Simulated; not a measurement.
# BH₅SSiZn: single points with varied inputs, part 2 of 2

Gaussian basis; the settings change from run to run. The steps go on from the part before.

## Step 7: wPBEh/cc-pVDZ

Options: a point charge of 1.00 e beside it.

The input, in.yaml:

```yaml
crystal:
  periodic: [false, false, false]
  atoms:
    - {symbol: B, position_ang: [-0.673857, 2.142560, -1.590754]}
    - {symbol: Zn, position_ang: [0.442379, 1.083508, -0.227613]}
    - {symbol: S, position_ang: [1.653783, -0.012420, 1.225753]}
    - {symbol: Si, position_ang: [0.392959, -1.721237, 1.169305]}
    - {symbol: H, position_ang: [-0.352862, 3.236273, -1.955969]}
    - {symbol: H, position_ang: [-1.679956, 1.698422, -2.062812]}
    - {symbol: H, position_ang: [-0.184233, -2.000380, 2.509003]}
    - {symbol: H, position_ang: [1.144154, -2.918211, 0.712408]}
    - {symbol: H, position_ang: [-0.742358, -1.508505, 0.220690]}
basis:
  gaussian: {orbitals: cc-pVDZ, point_charges: [{charge: 1.00, position_ang: [6.595, 0.582, -0.265]}]}
hamiltonian: {xc: {name: wPBEh}}
output: {forces: true}
```

Launch:

```console
> dft run in.yaml --threads 4 --pin off --events-out ev --progress --plain --max-ram 10444MiB
```

Log:

```text
Functional definition: wPBEh
  name "wPBEh"
  cite "Heyd, Scuseria & Ernzerhof, J. Chem. Phys. 118, 8207 (2003) doi:10.1063/1.1564060"
  cite "Krukau, Vydrov, Izmaylov & Scuseria, J. Chem. Phys. 125, 224106 (2006) doi:10.1063/1.2404663"
  cite "Heyd & Scuseria, J. Chem. Phys. 120, 7274 (2004) doi:10.1063/1.1668634"
  cite "Ernzerhof & Perdew, J. Chem. Phys. 109, 3313 (1998) doi:10.1063/1.476928"
  cite "Perdew, Burke & Ernzerhof, Phys. Rev. Lett. 77, 3865 (1996) doi:10.1103/PhysRevLett.77.3865"
  parent pbe
  parameter a = 0.25
  parameter omega = 0.11/bohr
  exchange = wpbe_x - a*pbe_x_sr(omega) + a*exact_x_sr(omega)
  correlation = pbe_c
1200 factors; integrals over basis functions are off by at most 1.0e-3 eV
93 factors; integrals over basis functions are off by at most 3.8e-6 eV
mean field evaluation 1: about -67874.8127 eV, gradient 4.3e1 eV
mean field evaluation 2: about -67870.6820 eV, gradient 8.3e1 eV
mean field evaluation 4: about -67877.9150 eV, gradient 1.5e0 eV
mean field evaluation 8: about -67878.0426 eV, gradient 3.3e-1 eV
mean field evaluation 16: about -67878.0429 eV, gradient 4.8e-5 eV
mean field -67878.04293791 eV, -2494.4720685784 hartree, gradient 4.8e-5 eV, S^2 0.000000; 0 other end points of the search recorded, 0 dependent functions left out
the calculation of the forces begins
reference -67878.04298652 eV, -2494.4720703647 hartree; 35, 35 occupied and 83, 83 virtual orbitals, 1200 factors
Total energy: -67878.04298652 eV, -2494.4720703647 hartree
Atom 0 at    -0.673857     2.142560    -1.590754 Å, force     0.099973    -0.087910     0.106094 eV/Å
Atom 1 at     0.442379     1.083508    -0.227613 Å, force    -0.161291     0.084711    -0.075856 eV/Å
Atom 2 at     1.653783    -0.012420     1.225753 Å, force     0.579859     0.468828     0.033557 eV/Å
Atom 3 at     0.392959    -1.721237     1.169305 Å, force    -0.396117    -0.513295     0.051738 eV/Å
Atom 4 at    -0.352862     3.236273    -1.955969 Å, force     0.115507     0.255712    -0.061993 eV/Å
Atom 5 at    -1.679956     1.698422    -2.062812 Å, force    -0.206754    -0.144111    -0.062739 eV/Å
Atom 6 at    -0.184233    -2.000380     2.509003 Å, force    -0.029568     0.020148     0.200851 eV/Å
Atom 7 at     1.144154    -2.918211     0.712408 Å, force     0.175261    -0.156383    -0.090140 eV/Å
Atom 8 at    -0.742358    -1.508505     0.220690 Å, force    -0.099346     0.099116    -0.148101 eV/Å
Dipole moment:    -0.500326     0.095062    -0.248276 e Å
```

Wall time 3.1 s (4 threads of AMD EPYC 7B13, shared host).

Largest force 0.746 eV/Å, dipole 2.72 D.

## Step 8: SPW92/def2-TZVP

This run has unrestricted orbitals, atoms shaken by 0.03 Å.

The input, in.yaml:

```yaml
crystal:
  periodic: [false, false, false]
  atoms:
    - {symbol: B, position_ang: [-0.641555, 2.138788, -1.660768]}
    - {symbol: Zn, position_ang: [0.412059, 1.051574, -0.262860]}
    - {symbol: S, position_ang: [1.647655, -0.013799, 1.218466]}
    - {symbol: Si, position_ang: [0.402083, -1.680765, 1.142947]}
    - {symbol: H, position_ang: [-0.379802, 3.221249, -1.944386]}
    - {symbol: H, position_ang: [-1.661353, 1.754072, -2.075335]}
    - {symbol: H, position_ang: [-0.231690, -2.057522, 2.504509]}
    - {symbol: H, position_ang: [1.131063, -2.890367, 0.737297]}
    - {symbol: H, position_ang: [-0.715780, -1.517744, 0.260585]}
basis:
  gaussian: {orbitals: def2-TZVP}
magnetization: {spin_polarized: true, initial_magnetization: 0}
hamiltonian: {xc: {name: SPW92}}
```

Same command.

Log:

```text
Functional definition: SPW92
  name "SPW92"
  cite "Dirac, Proc. Camb. Phil. Soc. 26, 376 (1930) doi:10.1017/S0305004100016108"
  cite "Slater, Phys. Rev. 81, 385 (1951) doi:10.1103/PhysRev.81.385"
  cite "Perdew & Wang, Phys. Rev. B 45, 13244 (1992) doi:10.1103/PhysRevB.45.13244"
  exchange = slater_x
  correlation = pw_c
1362 factors; their error is unknown
mean field evaluation 1: about -67724.4688 eV, gradient 6.2e1 eV
mean field evaluation 2: about -67695.6398 eV, gradient 1.4e2 eV
mean field evaluation 4: about -67733.6141 eV, gradient 1.3e1 eV
mean field evaluation 8: about -67734.8608 eV, gradient 1.6e-1 eV
mean field evaluation 16: about -67734.8391 eV, gradient 1.4e-4 eV
mean field -67734.83909774 eV, -2489.2094245192 hartree, gradient 1.6e-5 eV, S^2 0.000000; 0 other end points of the search recorded, 0 dependent functions left out
reference -67734.83914497 eV, -2489.2094262547 hartree; 35, 35 occupied and 148, 148 virtual orbitals, 1362 factors
Total energy: -67734.83914497 eV, -2489.2094262547 hartree
```

Wall time 1.5 s (4 threads of AMD EPYC 7B13, shared host).

⟨S²⟩ 0.000.

## Step 9: wB97X/6-31G

The input, in.yaml:

```yaml
crystal:
  periodic: [false, false, false]
  atoms:
    - {symbol: B, position_ang: [-0.673857, 2.142560, -1.590754]}
    - {symbol: Zn, position_ang: [0.442379, 1.083508, -0.227613]}
    - {symbol: S, position_ang: [1.653783, -0.012420, 1.225753]}
    - {symbol: Si, position_ang: [0.392959, -1.721237, 1.169305]}
    - {symbol: H, position_ang: [-0.352862, 3.236273, -1.955969]}
    - {symbol: H, position_ang: [-1.679956, 1.698422, -2.062812]}
    - {symbol: H, position_ang: [-0.184233, -2.000380, 2.509003]}
    - {symbol: H, position_ang: [1.144154, -2.918211, 0.712408]}
    - {symbol: H, position_ang: [-0.742358, -1.508505, 0.220690]}
basis:
  gaussian: {orbitals: 6-31G}
hamiltonian: {xc: {name: wB97X}}
output: {forces: true}
```

The command is unchanged.

Log:

```text
Functional definition: wB97X
  name "wB97X"
  cite "Chai & Head-Gordon, J. Chem. Phys. 128, 084106 (2008) doi:10.1063/1.2834918"
  cite "Becke, J. Chem. Phys. 107, 8554 (1997) doi:10.1063/1.475007"
  parameter omega = 0.3/bohr
  parameter cx = 0.157706
  parameter cx1 = 0.726479
  parameter cx2 = 1.04760
  parameter cx3 = -5.70635
  parameter cx4 = 13.2794
  parameter css1 = -4.33879
  parameter css2 = 18.2308
  parameter css3 = -31.7430
  parameter css4 = 17.2901
  parameter cos1 = 2.37031
  parameter cos2 = -11.3995
  parameter cos3 = 6.58405
  parameter cos4 = -3.78132
  # The coefficients of nought are those of the uniform gas.
  exchange = spin_sum(e_x_unif_sr(omega)*poly(b97_u_x, 1 - cx, cx1, cx2, cx3, cx4)) + cx*exact_x_sr(omega)
      + exact_x_lr(omega)
  correlation = spin_sum(e_c_pw_same_spin*poly(b97_u_same, 1, css1, css2, css3, css4))
      + integral(e_c_pw_opposite_spin*poly(b97_u_opposite, 1, cos1, cos2, cos3, cos4))
853 factors; integrals over basis functions are off by at most 2.4e-4 eV
262 factors; integrals over basis functions are off by at most 1.5e-5 eV
mean field evaluation 1: about -67877.4012 eV, gradient 2.8e1 eV
mean field evaluation 2: about -67878.1428 eV, gradient 3.0e1 eV
mean field evaluation 4: about -67879.2740 eV, gradient 1.3e0 eV
mean field evaluation 8: about -67879.3882 eV, gradient 1.5e-2 eV
mean field evaluation 16: about -67879.3882 eV, gradient 7.7e-5 eV
mean field -67879.38818909 eV, -2494.5215056474 hartree, gradient 7.7e-5 eV, S^2 0.000000; 0 other end points of the search recorded, 0 dependent functions left out
the calculation of the forces begins
reference -67879.38815232 eV, -2494.5215042958 hartree; 35, 35 occupied and 39, 39 virtual orbitals, 853 factors
Total energy: -67879.38815232 eV, -2494.5215042958 hartree
Atom 0 at    -0.673857     2.142560    -1.590754 Å, force     0.178714    -0.264313     0.263184 eV/Å
Atom 1 at     0.442379     1.083508    -0.227613 Å, force    -0.200399     0.646647    -0.477588 eV/Å
Atom 2 at     1.653783    -0.012420     1.225753 Å, force     0.853465     1.115530     0.061636 eV/Å
Atom 3 at     0.392959    -1.721237     1.169305 Å, force    -0.621919    -1.297243     0.200290 eV/Å
Atom 4 at    -0.352862     3.236273    -1.955969 Å, force     0.042207     0.008778     0.027219 eV/Å
Atom 5 at    -1.679956     1.698422    -2.062812 Å, force    -0.017943    -0.022735     0.000868 eV/Å
Atom 6 at    -0.184233    -2.000380     2.509003 Å, force    -0.112686    -0.035740     0.174411 eV/Å
Atom 7 at     1.144154    -2.918211     0.712408 Å, force     0.081469    -0.173578    -0.089694 eV/Å
Atom 8 at    -0.742358    -1.508505     0.220690 Å, force    -0.202909     0.022656    -0.160325 eV/Å
Dipole moment:    -0.411866     0.049521    -0.328627 e Å
```

Run time: 2.9 s. Hardware: 4 threads of AMD EPYC 7B13, shared host.

Largest force 1.452 eV/Å, dipole 2.54 D.

## Step 10: wB97M-V/aug-pcseg-2

Options: charge +1, multiplicity 2, restricted open-shell orbitals.

Changes to in.yaml since step 9:

```diff
@@ -13,4 +13,6 @@
 basis:
-  gaussian: {orbitals: 6-31G}
-hamiltonian: {xc: {name: wB97X}}
+  gaussian: {orbitals: aug-pcseg-2}
+total_charge: 1
+magnetization: {spin_polarized: false, initial_magnetization: 1}
+hamiltonian: {xc: {name: wB97M-V}}
 output: {forces: true}
```

The command is unchanged.

Log:

```text
Functional definition: wB97M-V
  name "wB97M-V"
  cite "Mardirossian & Head-Gordon, J. Chem. Phys. 144, 214110 (2016) doi:10.1063/1.4952647"
  cite "Becke, J. Chem. Phys. 107, 8554 (1997) doi:10.1063/1.475007"
  cite "Vydrov & Van Voorhis, J. Chem. Phys. 133, 244103 (2010) doi:10.1063/1.3521275"
  # Of w^i u^j: cxij and so on, Table III.
  parameter omega = 0.3/bohr
  parameter cx = 0.15
  parameter cx01 = 1.007
  parameter cx10 = 0.259
  parameter css00 = 0.443
  parameter css04 = -1.437
  parameter css10 = -4.535
  parameter css20 = -3.390
  parameter css43 = 4.278
  parameter cos00 = 1.000
  parameter cos10 = 1.358
  parameter cos20 = 2.924
  parameter cos21 = -8.812
  parameter cos60 = -1.390
  parameter cos61 = 9.142
  parameter b = 6.0
  parameter c = 0.01
  gx(w, u) = 1 - cx + cx01*u + cx10*w
  gss(w, u) = css00 + css04*u^4 + css10*w + css20*w^2 + css43*w^4*u^3
  gos(w, u) = cos00 + cos10*w + (cos20 + cos21*u)*w^2 + (cos60 + cos61*u)*w^6
  exchange = spin_sum(e_x_unif_sr(omega)*gx(b97_w, b97_u_x)) + cx*exact_x_sr(omega) + exact_x_lr(omega)
  correlation = spin_sum(e_c_pw_mod_same_spin*gss(b97_w, b97_u_same))
      + integral(e_c_pw_mod_opposite_spin*gos(b97_w_opposite, b97_u_opposite)) + vv10(b, c)
1721 factors; their error is unknown
607 factors; integrals over basis functions are off by at most 2.9e-5 eV
mean field evaluation 1: about -67874.6304 eV, gradient 4.0e1 eV
mean field evaluation 2: about -67870.4724 eV, gradient 6.7e1 eV
mean field evaluation 4: about -67876.8445 eV, gradient 2.3e1 eV
mean field evaluation 8: about -67878.5608 eV, gradient 4.4e0 eV
mean field evaluation 16: about -67878.8739 eV, gradient 3.4e-1 eV
mean field evaluation 32: about -67878.8752 eV, gradient 8.4e-5 eV
mean field -67878.87518498 eV, -2494.5026530937 hartree, gradient 3.0e-5 eV, S^2 0.750000; 3 other end points of the search recorded, 0 dependent functions left out
the calculation of the forces begins
reference -67878.87526294 eV, -2494.5026559589 hartree; 35, 34 occupied and 307, 308 virtual orbitals, 1721 factors
Total energy: -67878.87526294 eV, -2494.5026559589 hartree
Atom 0 at    -0.673857     2.142560    -1.590754 Å, force    -0.393988     0.350928    -0.471744 eV/Å
Atom 1 at     0.442379     1.083508    -0.227613 Å, force    -0.834044     0.935249    -1.093516 eV/Å
Atom 2 at     1.653783    -0.012420     1.225753 Å, force     1.384097    -0.144676     1.097081 eV/Å
Atom 3 at     0.392959    -1.721237     1.169305 Å, force    -1.539173    -1.874145    -0.182368 eV/Å
Atom 4 at    -0.352862     3.236273    -1.955969 Å, force     0.081654    -0.328836     0.236524 eV/Å
Atom 5 at    -1.679956     1.698422    -2.062812 Å, force     0.306824    -0.044827     0.242824 eV/Å
Atom 6 at    -0.184233    -2.000380     2.509003 Å, force     0.339264     0.394262    -0.029012 eV/Å
Atom 7 at     1.144154    -2.918211     0.712408 Å, force     0.274508     0.436636     0.058014 eV/Å
Atom 8 at    -0.742358    -1.508505     0.220690 Å, force     0.380858     0.275408     0.142197 eV/Å
Dipole moment:     0.115438    -0.308017     0.242819 e Å
```

Run time: 92 s. Hardware: 4 threads of AMD EPYC 7B13, shared host; peak memory 3.1 GiB.

Largest force 2.432 eV/Å.

## Step 11: All runs side by side

```
                level  charge  multiplicity               geometry  functions  energy (eV)   time
       B3LYP5/cc-pVTZ       0             1                relaxed        236   -67888.465  2.9 s
B2GP-PLYP/aug-cc-pVDZ       1             2                relaxed        181   -67863.315   22 s
       B97M-V/cc-pVDZ       0             3                 scaled        118   -67873.346    9 s
  r2SCAN0/aug-cc-pVTZ       0             1  relaxed, point charge        354   -67893.293   37 s
    PBEsol/def2-mTZVP       0             1                relaxed        111   -67799.767  3.9 s
        wPBEh/cc-pVDZ       0             1  relaxed, point charge        118   -67878.043  3.1 s
      SPW92/def2-TZVP       0             1                 shaken        183   -67734.839  1.5 s
          wB97X/6-31G       0             1                relaxed         74   -67879.388  2.9 s
  wB97M-V/aug-pcseg-2       1             2                relaxed        342   -67878.875   92 s
```

## Step 12: Outcome

This closing draws on all 2 parts.

| quantity | value |
| --- | --- |
| runs | 9 |
| quickest | SPW92/def2-TZVP, 1.5 s |
| slowest | wB97M-V/aug-pcseg-2, 92 s |
| spread of total energies, same state and geometry | 88.7 eV |
| dipole, same state and geometry | 1.69 to 2.54 D |

What this shows: wB97M-V/aug-pcseg-2 took 61 times as long as SPW92/def2-TZVP. The jobs differ in tasks and options as well as level. The totals spread over 89 eV; they can't be compared across methods or bases. At the PBE0-D4/def2-TZVP geometry and in the same state, the sound runs without point charges leave forces up to 1.45 eV/Å (wB97X/6-31G).
